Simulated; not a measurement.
**InH2+ (triplet): correlated methods under varied settings at angle H2–In1–H3 = 101.2°**

What do other methods and options give for InH2+ (triplet) at this geometry, and how long do they take?

Computed with an electronic-structure code, Gaussian basis. Level: the settings change from run to run.

13 further runs of the same task are left out: 11 that didn't finish, 2 set aside as unsound or not needed.

### Step 1. The geometry

The geometry derives from a PBE0/def2-TZVP stationary point (not a proven minimum). One angle is set to the value named; bond lengths are kept. No spin-orbit coupling is included. Elements past krypton take def2 core potentials.

3 atoms, charge 1, spin multiplicity 3.

Atoms are counted from 1 here; the program's logs count them from 0.

Bond lengths: In1–H2 1.966 Å, In1–H3 1.966 Å. Angles: H2–In1–H3 101.2°.

### Step 2. BCCD on UHF/def2-TZVP

File in.yaml:

```yaml
crystal:
  periodic: [false, false, false]
  atoms:
    - {symbol: In, position_ang: [0.000000, 0.000000, -0.021535]}
    - {symbol: H, position_ang: [0.000000, 1.519465, 1.226568]}
    - {symbol: H, position_ang: [0.000000, -1.519465, 1.226568]}
basis:
  gaussian: {orbitals: def2-TZVP}
total_charge: 1
magnetization: {spin_polarized: true, initial_magnetization: 2}
correlation: {method: bccd, electrons: outside_noble_gas}
```

Command:

```console
$ dft run in.yaml --threads 1 --pin off --events-out ev --progress --plain --max-ram 2393MiB
```

Output:

```text
Functional definition: HF
  name "HF"
  cite "Fock, Z. Phys. 61, 126 (1930) doi:10.1007/BF01340294"
  parent pbe
  exchange = exact_x
  correlation = 0
587 factors; integrals over basis functions are off by at most 1.0e-3 eV
mean field evaluation 1: about -5169.6781 eV, gradient 6.8e0 eV
mean field evaluation 2: about -5169.6791 eV, gradient 6.8e0 eV
mean field evaluation 4: about -5170.3632 eV, gradient 1.7e0 eV
mean field evaluation 8: about -5170.4280 eV, gradient 8.8e-2 eV
mean field evaluation 16: about -5170.4255 eV, gradient 3.4e-1 eV
mean field -5170.42819939 eV, -190.0097316856 hartree, gradient 3.1e-6 eV, S^2 2.089833; 0 other end points of the search recorded, 0 dependent functions left out
9 core orbitals not correlated: weight in the atoms' cores, before any rotation towards them, 0.995 or more for the frozen orbitals, at most 0.004 for the correlated occupied ones
reference -5170.42819939 eV, -190.0097316856 hartree; 3, 1 occupied and 50, 52 virtual orbitals, 587 factors
second order -0.81397509 eV of doubles, -0.00000000 eV of singles
cycle   1  -1.03773966 eV  change   -2.2e-1 eV  update   5.7e-2
cycle   2  -1.22471230 eV  change   -1.9e-1 eV  update   3.4e-2
cycle   3  -1.23914462 eV  change   -1.4e-2 eV  update   1.3e-2
cycle   4  -1.24834098 eV  change   -9.2e-3 eV  update   4.9e-3
cycle   5  -1.24837709 eV  change   -3.6e-5 eV  update   2.2e-3
cycle   6  -1.24806005 eV  change    3.2e-4 eV  update   8.2e-4
cycle   7  -1.24852451 eV  change   -4.6e-4 eV  update   2.5e-4
cycle   8  -1.24826647 eV  change    2.6e-4 eV  update   7.8e-5
cycle   9  -1.24829076 eV  change   -2.4e-5 eV  update   2.2e-5
cycle  10  -1.24830229 eV  change   -1.2e-5 eV  update   7.9e-6
cycle  11  -1.24830420 eV  change   -1.9e-6 eV  update   3.5e-6
Total energy: -5171.67650359 eV, -190.0556060187 hartree
```

Wall time 7 s (1 thread of Intel Xeon at 2.50GHz, shared host).

From the report: ⟨S²⟩ of the determinant 2.090 (pure triplet: 2.00); correlation -1.2483 eV; largest double amplitude 0.11.

### Step 3. CCSD on UHF/def2-mTZVP

in.yaml, as its differences from that of step 2:

```diff
@@ -7,5 +7,5 @@
 basis:
-  gaussian: {orbitals: def2-TZVP}
+  gaussian: {orbitals: def2-mTZVP}
 total_charge: 1
 magnetization: {spin_polarized: true, initial_magnetization: 2}
-correlation: {method: bccd, electrons: outside_noble_gas}
+correlation: {method: ccsd, electrons: valence, diis_vectors: 4}
```

Launched as before.

Output (excerpt; [...] marks lines left out):

```text
Functional definition: HF
  name "HF"
  cite "Fock, Z. Phys. 61, 126 (1930) doi:10.1007/BF01340294"
  parent pbe
[...]
509 factors; integrals over basis functions are off by at most 1.3e-4 eV
[...]
mean field -5170.30043249 eV, -190.0050363384 hartree, gradient 1.6e-6 eV, S^2 2.091090; 0 other end points of the search recorded, 0 dependent functions left out
4 core orbitals not correlated: weight in the atoms' cores, before any rotation towards them, 1.000 or more for the frozen orbitals, at most 0.000 for the correlated occupied ones
reference -5170.30043249 eV, -190.0050363384 hartree; 8, 6 occupied and 30, 32 virtual orbitals, 509 factors
second order -2.20314934 eV of doubles, -0.00000000 eV of singles
cycle   1  -2.40827404 eV  change   -2.1e-1 eV  update   6.6e-2
[...]
cycle  12  -2.69132877 eV  change    5.7e-6 eV  update   3.5e-6
Total energy: -5172.99176126 eV, -190.1039408466 hartree
```

Run time: 4.3 s. Hardware: 1 thread of Intel Xeon at 2.50GHz, shared host.

From the report: ⟨S²⟩ of the determinant 2.091 (pure triplet: 2.00); correlation -2.6913 eV; T1 0.018; largest double amplitude 0.10.

### Step 4. BCCD(T)/def2-SVP

File in.yaml:

```yaml
crystal:
  periodic: [false, false, false]
  atoms:
    - {symbol: In, position_ang: [0.000000, 0.000000, -0.021535]}
    - {symbol: H, position_ang: [0.000000, 1.519465, 1.226568]}
    - {symbol: H, position_ang: [0.000000, -1.519465, 1.226568]}
basis:
  gaussian: {orbitals: def2-SVP, fitting: {mean_field: def2-universal-jkfit}}
total_charge: 1
magnetization: {spin_polarized: false, initial_magnetization: 2}
hamiltonian: {xc: {name: PBE0}, pseudopotentials: {relativity: none}}
correlation: {method: bccd_t, electrons: valence}
scf: {lower_state_search: light}
output: {forces: true}
```

Same command.

Output (excerpt; [...] marks lines left out):

```text
Functional definition: PBE0
  name "PBE0"
  cite "Adamo & Barone, J. Chem. Phys. 110, 6158 (1999) doi:10.1063/1.478522"
  cite "Perdew, Burke & Ernzerhof, Phys. Rev. Lett. 77, 3865 (1996) doi:10.1103/PhysRevLett.77.3865"
  parent pbe
[...]
254 factors; integrals over basis functions are off by at most 4.7e-1 eV
[...]
mean field -5194.93330256 eV, -190.9102776167 hartree, gradient 3.9e-7 eV, S^2 2.000000; 0 other end points of the search recorded, 0 dependent functions left out
4 core orbitals not correlated: weight in the atoms' cores, before any rotation towards them, 1.000 or more for the frozen orbitals, at most 0.000 for the correlated occupied ones
reference -5169.57591007 eV, -189.9784106305 hartree; 8, 6 occupied and 24, 26 virtual orbitals, 254 factors
second order -1.74775643 eV of doubles, -0.39083738 eV of singles
cycle   1  -2.39055767 eV  change   -2.5e-1 eV  update   6.5e-2
[...]
cycle  12  -2.54071480 eV  change   -1.0e-6 eV  update   1.1e-6
perturbative correction -0.06576864 eV, -0.0024169528 hartree
[...]
Total energy: -5172.18239351 eV, -190.0741971302 hartree
Atom 0 at     0.000000     0.000000    -0.021535 Å, force    -0.000000    -0.000000    -0.764131 eV/Å
Atom 1 at     0.000000     1.519465     1.226568 Å, force     0.000000    -0.067762     0.382066 eV/Å
Atom 2 at     0.000000    -1.519465     1.226568 Å, force     0.000000     0.067762     0.382065 eV/Å
Dipole moment:    -0.000000     0.000000     0.201471 e Å
```

It took 11 s on 1 thread of Intel Xeon at 2.50GHz, shared host.

From the report: correlation -2.6065 eV; largest double amplitude 0.11.

### Step 5. CISD/def2-TZVPP

File in.yaml:

```yaml
crystal:
  periodic: [false, false, false]
  atoms:
    - {symbol: In, position_ang: [0.000000, 0.000000, -0.021535]}
    - {symbol: H, position_ang: [0.000000, 1.519465, 1.226568]}
    - {symbol: H, position_ang: [0.000000, -1.519465, 1.226568]}
basis:
  gaussian: {orbitals: def2-TZVPP}
total_charge: 1
magnetization: {spin_polarized: false, initial_magnetization: 2}
correlation: {active_space: {ras: {orbitals: [1, 2, 66], electrons: 4, max_holes: 2, max_particles: 2}, fixed_orbitals: true}}
```

Same command.

Output:

```text
Functional definition: HF
  name "HF"
  cite "Fock, Z. Phys. 61, 126 (1930) doi:10.1007/BF01340294"
  parent pbe
  exchange = exact_x
  correlation = 0
633 factors; integrals over basis functions are off by at most 7.0e-4 eV
mean field evaluation 1: about -5169.5669 eV, gradient 6.5e0 eV
mean field evaluation 2: about -5169.5685 eV, gradient 6.5e0 eV
mean field evaluation 4: about -5169.9205 eV, gradient 8.1e-1 eV
mean field evaluation 8: about -5169.9609 eV, gradient 1.6e-1 eV
mean field evaluation 16: about -5168.1807 eV, gradient 1.0e1 eV
mean field -5169.96216049 eV, -189.9926050718 hartree, gradient 2.6e-6 eV, S^2 2.000000; 2 other end points of the search recorded, 0 dependent functions left out
reference -5169.96216049 eV, -189.9926050718 hartree; 12, 10 occupied and 66, 68 virtual orbitals, 633 factors
state -5171.72240515 eV, -190.0572928698 hartree
Total energy: -5171.72240515 eV, -190.0572928698 hartree
```

Wall time 11 s (1 thread of Intel Xeon at 2.50GHz, shared host).

From the report: 14,794 determinants.

### Step 6. BCCD(T) on ROHF/def2-SVP

File in.yaml:

```yaml
crystal:
  periodic: [false, false, false]
  atoms:
    - {symbol: In, position_ang: [0.000000, 0.000000, -0.021535]}
    - {symbol: H, position_ang: [0.000000, 1.519465, 1.226568]}
    - {symbol: H, position_ang: [0.000000, -1.519465, 1.226568]}
basis:
  gaussian: {orbitals: def2-SVP}
total_charge: 1
magnetization: {spin_polarized: false, initial_magnetization: 2}
correlation: {method: bccd_t, electrons: outside_noble_gas, diis_vectors: 2}
accuracy: high
output: {forces: true}
```

The command is unchanged.

Output (excerpt; [...] marks lines left out):

```text
Functional definition: HF
  name "HF"
  cite "Fock, Z. Phys. 61, 126 (1930) doi:10.1007/BF01340294"
  parent pbe
[...]
837 factors; integrals over basis functions are off by at most 2.1e-9 eV
[...]
mean field -5169.77731119 eV, -189.9858119854 hartree, gradient 7.9e-9 eV, S^2 2.000000; 2 other end points of the search recorded, 0 dependent functions left out
[...]
9 core orbitals not correlated: weight in the atoms' cores, before any rotation towards them, 0.995 or more for the frozen orbitals, at most 0.004 for the correlated occupied ones
reference -5169.77731119 eV, -189.9858119854 hartree; 3, 1 occupied and 24, 26 virtual orbitals, 837 factors
second order -0.91589212 eV of doubles, -0.22379115 eV of singles
cycle   1  -1.44598538 eV  change   -3.0e-1 eV  update   6.6e-2
[...]
cycle  27  -1.60389874 eV  change  -1.4e-10 eV  update  2.6e-10
perturbative correction -0.01881326 eV, -0.0006913746 hartree
[...]
Total energy: -5171.40002319 eV, -190.0454455515 hartree
Atom 0 at     0.000000     0.000000    -0.021535 Å, force    -0.000000    -0.000000    -0.885833 eV/Å
Atom 1 at     0.000000     1.519465     1.226568 Å, force     0.000000    -0.000064     0.442916 eV/Å
Atom 2 at     0.000000    -1.519465     1.226568 Å, force    -0.000000     0.000064     0.442916 eV/Å
Dipole moment:     0.000000     0.000000     0.194888 e Å
```

It took 11 s on 1 thread of Intel Xeon at 2.50GHz, shared host.

From the report: correlation -1.6227 eV; largest double amplitude 0.11.

### Step 7. CCSDT on UHF/def2-TZVP

File in.yaml:

```yaml
crystal:
  periodic: [false, false, false]
  atoms:
    - {symbol: In, position_ang: [0.000000, 0.000000, -0.021535]}
    - {symbol: H, position_ang: [0.000000, 1.519465, 1.226568]}
    - {symbol: H, position_ang: [0.000000, -1.519465, 1.226568]}
basis:
  gaussian: {orbitals: def2-TZVP}
total_charge: 1
magnetization: {spin_polarized: true, initial_magnetization: 2}
correlation: {method: ccsdt, electrons: outside_noble_gas}
accuracy: high
```

The command is unchanged.

Output (excerpt; [...] marks lines left out):

```text
Functional definition: HF
  name "HF"
  cite "Fock, Z. Phys. 61, 126 (1930) doi:10.1007/BF01340294"
  parent pbe
[...]
1165 factors; integrals over basis functions are off by at most 2.8e-9 eV
[...]
mean field -5170.42820655 eV, -190.0097319487 hartree, gradient 1.6e-8 eV, S^2 2.089834; 0 other end points of the search recorded, 0 dependent functions left out
9 core orbitals not correlated: weight in the atoms' cores, before any rotation towards them, 0.995 or more for the frozen orbitals, at most 0.004 for the correlated occupied ones
reference -5170.42820655 eV, -190.0097319487 hartree; 3, 1 occupied and 50, 52 virtual orbitals, 1165 factors
second order -0.81397906 eV of doubles, -0.00000000 eV of singles
cycle   1  -1.02517262 eV  change   -2.1e-1 eV  update   5.8e-2
[...]
cycle  22  -1.28232204 eV  change   7.0e-11 eV  update  1.9e-10
Total energy: -5171.71052859 eV, -190.0568564143 hartree
```

Wall time 36 s (1 thread of Intel Xeon at 2.50GHz, shared host); peak memory 0.36 GiB.

From the report: ⟨S²⟩ of the determinant 2.090 (pure triplet: 2.00); correlation -1.2823 eV; T1 0.032; largest double amplitude 0.11.

### Step 8. The runs in one table

Where basis and cores are those of an earlier FCI/def2-TZVPP run (-5171.7578 eV), and the state is the same kind, the miss against it is given.

```tsv
level	correlated	functions	energy (eV)	from FCI (meV)	time
BCCD on UHF/def2-TZVP	outside noble gas	62	-5171.6765		7 s
CCSD on UHF/def2-mTZVP	valence	42	-5172.9918		4.3 s
BCCD(T)/def2-SVP (on PBE0 orbitals)	valence	36	-5172.1824		11 s
CISD/def2-TZVPP	outside noble gas	78	-5171.7224	35.4	11 s
BCCD(T) on ROHF/def2-SVP	outside noble gas	36	-5171.4000		11 s
CCSDT on UHF/def2-TZVP	outside noble gas	62	-5171.7105		36 s
```

### Step 9. Outcome

```
quantity                          value
    runs                              6
quickest  CCSD on UHF/def2-mTZVP, 4.3 s
 slowest   CCSDT on UHF/def2-TZVP, 36 s
```

In words: Total energies in different bases, with other cores or another treatment of relativity can't be set against each other. CCSDT on UHF/def2-TZVP took 8 times as long as CCSD on UHF/def2-mTZVP; the jobs differ in more than the method.
